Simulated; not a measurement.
**GeNH4 (quartet): correlated methods under varied settings**

Aim: run GeNH4 (quartet) at one geometry under a spread of methods and options, and see what each costs and gives.

Computed with an electronic-structure code, Gaussian basis. Level: the settings change from run to run.

21 further runs of the same task are left out: 1 for a known fault of the program, 6 that didn't finish, 14 set aside as unsound or not needed. Runs told in other sessions of the task aren't counted.

## 1. The geometry

The geometry is a PBE0/def2-TZVP stationary point (not a proven minimum) of the parent state, kept for this charge and spin. No spin-orbit coupling is included. The filled d shell of Ge may be among the frozen orbitals whatever the setting's name suggests.

6 atoms, charge 0, spin multiplicity 4.

Atoms are counted from 1 here; the program's logs count them from 0.

Bond lengths: Ge1–N2 1.842 Å, Ge1–H3 1.551 Å, Ge1–H4 1.551 Å, N2–H5 1.010 Å, N2–H6 1.010 Å. Angles: N2–Ge1–H3 105.6°, N2–Ge1–H4 105.6°, H3–Ge1–H4 110.5°, Ge1–N2–H5 115.9°, Ge1–N2–H6 115.9°, H5–N2–H6 109.4°.

As a file:

```xyz
6

Ge    0.0414    0.0000    0.3235
N    -0.1430    0.0000   -1.5093
H    -0.6922    1.2740    0.8177
H    -0.6922   -1.2740    0.8177
H     0.1932    0.8244   -1.9868
H     0.1932   -0.8244   -1.9868
```

## 2. MP2 on ROHF/cc-pVDZ

in.yaml reads:

```yaml
crystal:
  periodic: [false, false, false]
  atoms:
    - {symbol: Ge, position_ang: [0.041422, 0.000000, 0.323463]}
    - {symbol: N, position_ang: [-0.143010, 0.000000, -1.509253]}
    - {symbol: H, position_ang: [-0.692154, 1.274008, 0.817677]}
    - {symbol: H, position_ang: [-0.692154, -1.274008, 0.817677]}
    - {symbol: H, position_ang: [0.193213, 0.824355, -1.986759]}
    - {symbol: H, position_ang: [0.193213, -0.824355, -1.986759]}
basis:
  gaussian: {orbitals: cc-pVDZ, fitting: {mean_field: def2-universal-jkfit}}
magnetization: {spin_polarized: false, initial_magnetization: 3}
correlation: {method: mp2, electrons: outside_noble_gas}
scf: {lower_state_search: full}
```

Run with:

```
dft run in.yaml --threads 1 --pin off --events-out ev --progress --plain --max-ram 2393MiB
```

Log:

```text
Functional definition: HF
  name "HF"
  cite "Fock, Z. Phys. 61, 126 (1930) doi:10.1007/BF01340294"
  parent pbe
  exchange = exact_x
  correlation = 0
415 factors; integrals over basis functions are off by at most 3.7e-1 eV
mean field evaluation 1: about -58004.1481 eV, gradient 3.3e1 eV
mean field evaluation 2: about -58002.9552 eV, gradient 4.8e1 eV
mean field evaluation 4: about -58010.9750 eV, gradient 4.3e0 eV
mean field evaluation 8: about -58011.0613 eV, gradient 1.3e-6 eV
mean field evaluation 16: about -58008.4995 eV, gradient 2.6e-6 eV
mean field evaluation 32: about -58008.0330 eV, gradient 3.7e0 eV
mean field evaluation 64: about -58007.0118 eV, gradient 5.6e0 eV
mean field evaluation 96: about -57932.6021 eV, gradient 9.4e1 eV
mean field evaluation 128: about -58006.9258 eV, gradient 2.3e1 eV
mean field evaluation 160: about -58011.0613 eV, gradient 3.1e-6 eV
mean field -58011.06125810 eV, -2131.8671799255 hartree, gradient 1.3e-6 eV, S^2 3.750000; 13 other end points of the search recorded, 0 dependent functions left out
15 core orbitals not correlated: weight in the atoms' cores, before any rotation towards them, 0.995 or more for the frozen orbitals, at most 0.004 for the correlated occupied ones
reference -58011.06125810 eV, -2131.8671799255 hartree; 8, 5 occupied and 38, 41 virtual orbitals, 415 factors
second order -6.30711559 eV of doubles, -0.11325531 eV of singles
Total energy: -58017.48162900 eV, -2132.1031242043 hartree
```

Wall time 13 s (1 thread of Arm Neoverse N1, shared host).

## 3. CCSDT on ROHF/STO-3G

in.yaml, as its differences from that of step 2:

```diff
@@ -10,5 +10,5 @@
 basis:
-  gaussian: {orbitals: cc-pVDZ, fitting: {mean_field: def2-universal-jkfit}}
+  gaussian: {orbitals: STO-3G}
 magnetization: {spin_polarized: false, initial_magnetization: 3}
-correlation: {method: mp2, electrons: outside_noble_gas}
-scf: {lower_state_search: full}
+correlation: {method: ccsdt, electrons: valence}
+scf: {lower_state_search: light}
```

Launched as before.

Log (excerpt; [...] marks lines left out):

```text
Functional definition: HF
  name "HF"
  cite "Fock, Z. Phys. 61, 126 (1930) doi:10.1007/BF01340294"
  parent pbe
[...]
386 factors; integrals over basis functions are off by at most 3.5e-8 eV
[...]
mean field -57346.77656485 eV, -2107.4551677169 hartree, gradient 2.7e-6 eV, S^2 3.750000; 1 other end points of the search recorded, 0 dependent functions left out
determinant -57346.77656485 eV, -2107.4551677169 hartree, with singles and doubles -57349.25655478 eV, -2107.5463056660 hartree
determinant -57343.37082227 eV, -2107.3300089858 hartree, with singles and doubles -57346.00668254 eV, -2107.4268750639 hartree
10 core orbitals not correlated: weight in the atoms' cores, before any rotation towards them, 1.000 or more for the frozen orbitals, at most 0.000 for the correlated occupied ones
reference -57346.77656485 eV, -2107.4551677169 hartree; 13, 10 occupied and 4, 7 virtual orbitals, 386 factors
second order -1.61615638 eV of doubles, -0.04260940 eV of singles
cycle   1  -2.16446602 eV  change   -5.0e-1 eV  update   6.1e-2
[...]
cycle  28  -2.50551599 eV  change    5.4e-7 eV  update   2.9e-6
Total energy: -57349.28208083 eV, -2107.5472437311 hartree
```

Run time: 6 s. Hardware: 1 thread of Arm Neoverse N1, shared host.

From the report: correlation -2.5055 eV; T1 0.011; largest double amplitude 0.05.

## 4. CCSD on ROHF/6-31G*

in.yaml, as its differences from that of step 3:

```diff
@@ -10,5 +10,7 @@
 basis:
-  gaussian: {orbitals: STO-3G}
+  gaussian: {orbitals: "6-31G*"}
 magnetization: {spin_polarized: false, initial_magnetization: 3}
-correlation: {method: ccsdt, electrons: valence}
-scf: {lower_state_search: light}
+correlation: {method: ccsd, electrons: outside_noble_gas}
+accuracy: high
+scf: {lower_state_search: off}
+output: {forces: true}
```

Same command.

Log (excerpt; [...] marks lines left out):

```text
Functional definition: HF
  name "HF"
  cite "Fock, Z. Phys. 61, 126 (1930) doi:10.1007/BF01340294"
  parent pbe
[...]
1172 factors; integrals over basis functions are off by at most 4.2e-9 eV
[...]
mean field -58003.90078046 eV, -2131.6040372259 hartree, gradient 2.4e-8 eV, S^2 3.750000; 0 other end points of the search recorded, 0 dependent functions left out
15 core orbitals not correlated: weight in the atoms' cores, before any rotation towards them, 0.994 or more for the frozen orbitals, at most 0.005 for the correlated occupied ones
reference -58003.90078046 eV, -2131.6040372259 hartree; 8, 5 occupied and 35, 38 virtual orbitals, 1172 factors
second order -5.64102438 eV of doubles, -0.10951763 eV of singles
cycle   1  -6.36493915 eV  change   -6.1e-1 eV  update   6.5e-2
[...]
cycle  25  -6.65327993 eV  change  -7.9e-10 eV  update   1.6e-9
[...]
Total energy: -58010.55406039 eV, -2131.8485407535 hartree
Atom 0 at     0.041422     0.000000     0.323463 Å, force    -0.009095     0.000000     5.980588 eV/Å
Atom 1 at    -0.143010     0.000000    -1.509253 Å, force     0.025868    -0.000000    -3.306303 eV/Å
Atom 2 at    -0.692154     1.274008     0.817677 Å, force     0.087823     0.155163    -0.158167 eV/Å
Atom 3 at    -0.692154    -1.274008     0.817677 Å, force     0.087823    -0.155163    -0.158167 eV/Å
Atom 4 at     0.193213     0.824355    -1.986759 Å, force    -0.096209     1.748138    -1.178976 eV/Å
Atom 5 at     0.193213    -0.824355    -1.986759 Å, force    -0.096209    -1.748138    -1.178976 eV/Å
Dipole moment:     0.011063     0.000000    -0.670158 e Å
Checks for a lower state left out: starts, cluster_reference, orbital_swaps, neighbouring_geometries, increment
```

It took 23 s on 1 thread of Arm Neoverse N1, shared host.

From the report: correlation -6.6533 eV; T1 0.019; largest double amplitude 0.04.

## 5. CCSD(T) on ROHF/6-31G*

in.yaml, as its differences from that of step 4:

```diff
@@ -12,4 +12,3 @@
 magnetization: {spin_polarized: false, initial_magnetization: 3}
-correlation: {method: ccsd, electrons: outside_noble_gas}
-accuracy: high
+correlation: {method: ccsd_t, electrons: valence}
 scf: {lower_state_search: off}
```

Same command.

Log (excerpt; [...] marks lines left out):

```text
Functional definition: HF
  name "HF"
  cite "Fock, Z. Phys. 61, 126 (1930) doi:10.1007/BF01340294"
  parent pbe
[...]
575 factors; integrals over basis functions are off by at most 5.3e-4 eV
[...]
mean field -58003.90054335 eV, -2131.6040285121 hartree, gradient 1.4e-6 eV, S^2 3.750000; 0 other end points of the search recorded, 0 dependent functions left out
10 core orbitals not correlated: weight in the atoms' cores, before any rotation towards them, 1.000 or more for the frozen orbitals, at most 0.000 for the correlated occupied ones
reference -58003.90054335 eV, -2131.6040285121 hartree; 13, 10 occupied and 35, 38 virtual orbitals, 575 factors
second order -10.34905193 eV of doubles, -0.11431191 eV of singles
cycle   1  -10.51048697 eV  change   -4.5e-2 eV  update   7.8e-2
[...]
cycle  16  -10.93745500 eV  change    1.3e-7 eV  update   8.1e-7
perturbative correction -0.21753138 eV, -0.0079941309 hartree
[...]
Total energy: -58015.05552973 eV, -2132.0139667004 hartree
Atom 0 at     0.041422     0.000000     0.323463 Å, force    -0.082096     0.000000     5.918938 eV/Å
Atom 1 at    -0.143010     0.000000    -1.509253 Å, force    -0.032293    -0.000000    -3.153800 eV/Å
Atom 2 at    -0.692154     1.274008     0.817677 Å, force     0.115012     0.115882    -0.157036 eV/Å
Atom 3 at    -0.692154    -1.274008     0.817677 Å, force     0.115012    -0.115882    -0.157036 eV/Å
Atom 4 at     0.193213     0.824355    -1.986759 Å, force    -0.057817     1.835815    -1.225533 eV/Å
Atom 5 at     0.193213    -0.824355    -1.986759 Å, force    -0.057817    -1.835815    -1.225533 eV/Å
Dipole moment:     0.004475    -0.000000    -0.649197 e Å
Checks for a lower state left out: starts, cluster_reference, orbital_swaps, neighbouring_geometries, increment
```

Run time: 34 s. Hardware: 1 thread of Arm Neoverse N1, shared host.

From the report: correlation -11.1550 eV; T1 0.016; largest double amplitude 0.04.

## 6. HF (ROHF)/cc-pVDZ

in.yaml, as its differences from that of step 5:

```diff
@@ -10,6 +10,5 @@
 basis:
-  gaussian: {orbitals: "6-31G*"}
+  gaussian: {orbitals: cc-pVDZ}
 magnetization: {spin_polarized: false, initial_magnetization: 3}
-correlation: {method: ccsd_t, electrons: valence}
-scf: {lower_state_search: off}
-output: {forces: true}
+hamiltonian: {xc: hf}
+output: {orbitals: {seedname: orbitals}}
```

Launched as before.

Log:

```text
Functional definition: HF
  name "HF"
  cite "Fock, Z. Phys. 61, 126 (1930) doi:10.1007/BF01340294"
  parent pbe
  exchange = exact_x
  correlation = 0
637 factors; integrals over basis functions are off by at most 8.7e-4 eV
mean field evaluation 1: about -58004.1446 eV, gradient 3.3e1 eV
mean field evaluation 2: about -58004.1484 eV, gradient 3.3e1 eV
mean field evaluation 4: about -58009.8705 eV, gradient 1.7e1 eV
mean field evaluation 8: about -58011.0618 eV, gradient 1.9e-1 eV
mean field evaluation 16: about -58007.9215 eV, gradient 3.3e0 eV
mean field evaluation 32: about -58003.5399 eV, gradient 7.9e0 eV
mean field evaluation 64: about -58009.4102 eV, gradient 3.7e-1 eV
mean field evaluation 96: about -58006.1340 eV, gradient 4.2e0 eV
mean field evaluation 128: about -58003.9816 eV, gradient 1.1e1 eV
mean field -58011.06272070 eV, -2131.8672336752 hartree, gradient 1.8e-5 eV, S^2 3.750000; 4 other end points of the search recorded, 0 dependent functions left out
reference -58011.06272070 eV, -2131.8672336752 hartree; 23, 20 occupied and 38, 41 virtual orbitals, 637 factors
Total energy: -58011.06272070 eV, -2131.8672336752 hartree
```

It took 5.5 s on 1 thread of Arm Neoverse N1, shared host.

## 7. CASCI(5,4)/STO-3G

in.yaml, as its differences from that of step 6:

```diff
@@ -10,5 +10,4 @@
 basis:
-  gaussian: {orbitals: cc-pVDZ}
+  gaussian: {orbitals: STO-3G}
 magnetization: {spin_polarized: false, initial_magnetization: 3}
-hamiltonian: {xc: hf}
-output: {orbitals: {seedname: orbitals}}
+correlation: {active_space: {window: {electrons: 5, orbitals: 4}, fixed_orbitals: true}}
```

Launched as before.

Log:

```text
Functional definition: HF
  name "HF"
  cite "Fock, Z. Phys. 61, 126 (1930) doi:10.1007/BF01340294"
  parent pbe
  exchange = exact_x
  correlation = 0
300 factors; integrals over basis functions are off by at most 2.6e-5 eV
mean field evaluation 1: about -57346.1088 eV, gradient 7.5e0 eV
mean field evaluation 2: about -57346.2039 eV, gradient 7.5e0 eV
mean field evaluation 4: about -57346.7706 eV, gradient 5.6e-1 eV
mean field evaluation 8: about -57346.7763 eV, gradient 3.9e-3 eV
mean field -57346.77627589 eV, -2107.4551570980 hartree, gradient 9.2e-6 eV, S^2 3.750000; 0 other end points of the search recorded, 0 dependent functions left out
reference -57346.77627589 eV, -2107.4551570980 hartree; 23, 20 occupied and 4, 7 virtual orbitals, 300 factors
state -57346.77627589 eV, -2107.4551570980 hartree
Total energy: -57346.77627589 eV, -2107.4551570980 hartree
```

Wall time 0.27 s (1 thread of Arm Neoverse N1, shared host).

From the report: 1 determinant; active occupations 2.00, 1.00, 1.00, 1.00. With so small a space the active step adds no correlation: the energy is the mean field's.

## 8. CCSD on ROHF/6-31G*

in.yaml, as its differences from that of step 7:

```diff
@@ -10,4 +10,5 @@
 basis:
-  gaussian: {orbitals: STO-3G}
+  gaussian: {orbitals: "6-31G*"}
 magnetization: {spin_polarized: false, initial_magnetization: 3}
-correlation: {active_space: {window: {electrons: 5, orbitals: 4}, fixed_orbitals: true}}
+correlation: {method: ccsd, electrons: outside_noble_gas}
+output: {forces: true}
```

The command is unchanged.

Log (excerpt; [...] marks lines left out):

```text
Functional definition: HF
  name "HF"
  cite "Fock, Z. Phys. 61, 126 (1930) doi:10.1007/BF01340294"
  parent pbe
[...]
575 factors; integrals over basis functions are off by at most 5.3e-4 eV
[...]
mean field -58003.90054335 eV, -2131.6040285121 hartree, gradient 1.4e-6 eV, S^2 3.750000; 7 other end points of the search recorded, 0 dependent functions left out
[...]
determinant -58003.90054335 eV, -2131.6040285121 hartree, with singles and doubles -58010.55326733 eV, -2131.8485116090 hartree
determinant -58001.83715998 eV, -2131.5282005718 hartree, with singles and doubles -58008.26126483 eV, -2131.7642820707 hartree
determinant -58001.21037258 eV, -2131.5051665597 hartree, with singles and doubles -58007.90700633 eV, -2131.7512633110 hartree
determinant -58001.09888666 eV, -2131.5010695279 hartree, with singles and doubles -58008.59371160 eV, -2131.7764992643 hartree
[...]
reference -58003.90054335 eV, -2131.6040285121 hartree; 8, 5 occupied and 35, 38 virtual orbitals, 575 factors
second order -5.64098557 eV of doubles, -0.10951868 eV of singles
cycle   1  -6.65290995 eV  change   -1.9e-4 eV  update   9.6e-4
[...]
cycle  10  -6.65327889 eV  change   -1.2e-6 eV  update   9.4e-7
[...]
Total energy: -58010.55382224 eV, -2131.8485320016 hartree
Atom 0 at     0.041422     0.000000     0.323463 Å, force    -0.008964     0.000000     5.980957 eV/Å
Atom 1 at    -0.143010     0.000000    -1.509253 Å, force     0.025875     0.000000    -3.306795 eV/Å
Atom 2 at    -0.692154     1.274008     0.817677 Å, force     0.087772     0.155244    -0.158115 eV/Å
Atom 3 at    -0.692154    -1.274008     0.817677 Å, force     0.087772    -0.155244    -0.158115 eV/Å
Atom 4 at     0.193213     0.824355    -1.986759 Å, force    -0.096227     1.748063    -1.178966 eV/Å
Atom 5 at     0.193213    -0.824355    -1.986759 Å, force    -0.096227    -1.748063    -1.178966 eV/Å
Dipole moment:     0.011060    -0.000000    -0.670181 e Å
```

Wall time 29 s (1 thread of Arm Neoverse N1, shared host).

From the report: correlation -6.6533 eV; T1 0.019; largest double amplitude 0.04.

## 9. MP2 on UHF/cc-pVDZ

in.yaml, as its differences from that of step 8:

```diff
@@ -10,5 +10,6 @@
 basis:
-  gaussian: {orbitals: "6-31G*"}
-magnetization: {spin_polarized: false, initial_magnetization: 3}
-correlation: {method: ccsd, electrons: outside_noble_gas}
-output: {forces: true}
+  gaussian: {orbitals: cc-pVDZ}
+magnetization: {spin_polarized: true, initial_magnetization: 3}
+hamiltonian: {pseudopotentials: {relativity: scalar}}
+correlation: {method: mp2, electrons: outside_noble_gas}
+accuracy: high
```

The command is unchanged.

Log (excerpt; [...] marks lines left out):

```text
Functional definition: HF
  name "HF"
  cite "Fock, Z. Phys. 61, 126 (1930) doi:10.1007/BF01340294"
  parent pbe
[...]
1381 factors; integrals over basis functions are off by at most 4.8e-9 eV
[...]
mean field -58477.69290945 eV, -2149.0155768184 hartree, gradient 2.8e-8 eV, S^2 3.762881; 3 other end points of the search recorded, 0 dependent functions left out
15 core orbitals not correlated: weight in the atoms' cores, before any rotation towards them, 0.994 or more for the frozen orbitals, at most 0.005 for the correlated occupied ones
reference -58477.69290945 eV, -2149.0155768184 hartree; 8, 5 occupied and 38, 41 virtual orbitals, 1381 factors
second order -6.25487084 eV of doubles, -0.00000000 eV of singles
Total energy: -58483.94778029 eV, -2149.2454390820 hartree
Relativity: scalar
```

It took 6.5 s on 1 thread of Arm Neoverse N1, shared host.

From the report: ⟨S²⟩ of the determinant 3.763 (pure quartet: 3.75).

## 10. BCCD/6-31G

in.yaml, as its differences from that of step 9:

```diff
@@ -10,6 +10,5 @@
 basis:
-  gaussian: {orbitals: cc-pVDZ}
-magnetization: {spin_polarized: true, initial_magnetization: 3}
-hamiltonian: {pseudopotentials: {relativity: scalar}}
-correlation: {method: mp2, electrons: outside_noble_gas}
-accuracy: high
+  gaussian: {orbitals: 6-31G}
+magnetization: {spin_polarized: false, initial_magnetization: 3}
+hamiltonian: {xc: {name: B3LYP}}
+correlation: {method: bccd, electrons: outside_noble_gas}
```

Launched as before.

Log (excerpt; [...] marks lines left out):

```text
Functional definition: B3LYP
  name "B3LYP"
  cite "Stephens, Devlin, Chabalowski & Frisch, J. Phys. Chem. 98, 11623 (1994) doi:10.1021/j100096a001"
  cite "Becke, Phys. Rev. A 38, 3098 (1988) doi:10.1103/PhysRevA.38.3098"
  cite "Lee, Yang & Parr, Phys. Rev. B 37, 785 (1988) doi:10.1103/PhysRevB.37.785"
  cite "Vosko, Wilk & Nusair, Can. J. Phys. 58, 1200 (1980) doi:10.1139/p80-159"
[...]
511 factors; integrals over basis functions are off by at most 4.1e-4 eV
[...]
mean field -58057.35344057 eV, -2133.5683862534 hartree, gradient 1.8e-6 eV, S^2 3.750000; 6 other end points of the search recorded, 0 dependent functions left out
[...]
15 core orbitals not correlated: weight in the atoms' cores, before any rotation towards them, 0.990 or more for the frozen orbitals, at most 0.007 for the correlated occupied ones
reference -58001.64346097 eV, -2131.5210822647 hartree; 8, 5 occupied and 23, 26 virtual orbitals, 511 factors
second order -3.81883908 eV of doubles, -0.27081320 eV of singles
cycle   1  -4.53142022 eV  change   -4.5e-1 eV  update   5.8e-2
[...]
cycle  12  -4.77682991 eV  change   -2.4e-6 eV  update   1.0e-5
Total energy: -58006.42029088 eV, -2131.6966275259 hartree
```

Run time: 13 s. Hardware: 1 thread of Arm Neoverse N1, shared host.

From the report: correlation -4.7768 eV; largest double amplitude 0.04.

## 11. All runs side by side

Where basis and cores are those of an earlier UCCSDT(Q)/cc-pVDZ run (-58018.6629 eV), and the records show the same count of frozen orbitals and kind of state, the miss against it is given; a blank cell means that this couldn't be shown.

```
                              level         correlated  functions  energy (eV)  from UCCSDT(Q) (meV)    time
                MP2 on ROHF/cc-pVDZ  outside noble gas         61  -58017.4816                1181.2    13 s
               CCSDT on ROHF/STO-3G            valence         27  -57349.2821                           6 s
                CCSD on ROHF/6-31G*  outside noble gas         58  -58010.5541                          23 s
             CCSD(T) on ROHF/6-31G*            valence         58  -58015.0555                          34 s
                  HF (ROHF)/cc-pVDZ                            61  -58011.0627                7600.2   5.5 s
                  CASCI(5,4)/STO-3G                            27  -57346.7763                        0.27 s
                CCSD on ROHF/6-31G*  outside noble gas         58  -58010.5538                          29 s
MP2 on UHF/cc-pVDZ (relativity set)  outside noble gas         61  -58483.9478                         6.5 s
     BCCD/6-31G (on B3LYP orbitals)  outside noble gas         46  -58006.4203                          13 s
```

## 12. Results

| quantity | value |
| --- | --- |
| runs | 9 |
| quickest | CASCI(5,4)/STO-3G, 0.27 s |
| slowest | CCSD(T) on ROHF/6-31G*, 34 s |

In words: Total energies in different bases, with other cores or another treatment of relativity can't be set against each other. «valence» and «outside noble gas» are the program's key words; the logs give how many orbitals each freezes, and for Ga to Kr the 3d shell needn't follow the word's plain sense. CCSD(T) on ROHF/6-31G* took 124 times as long as CASCI(5,4)/STO-3G; the jobs differ in more than the method. Hartree-Fock, CASSCF and CASCI lack dynamic correlation by design.
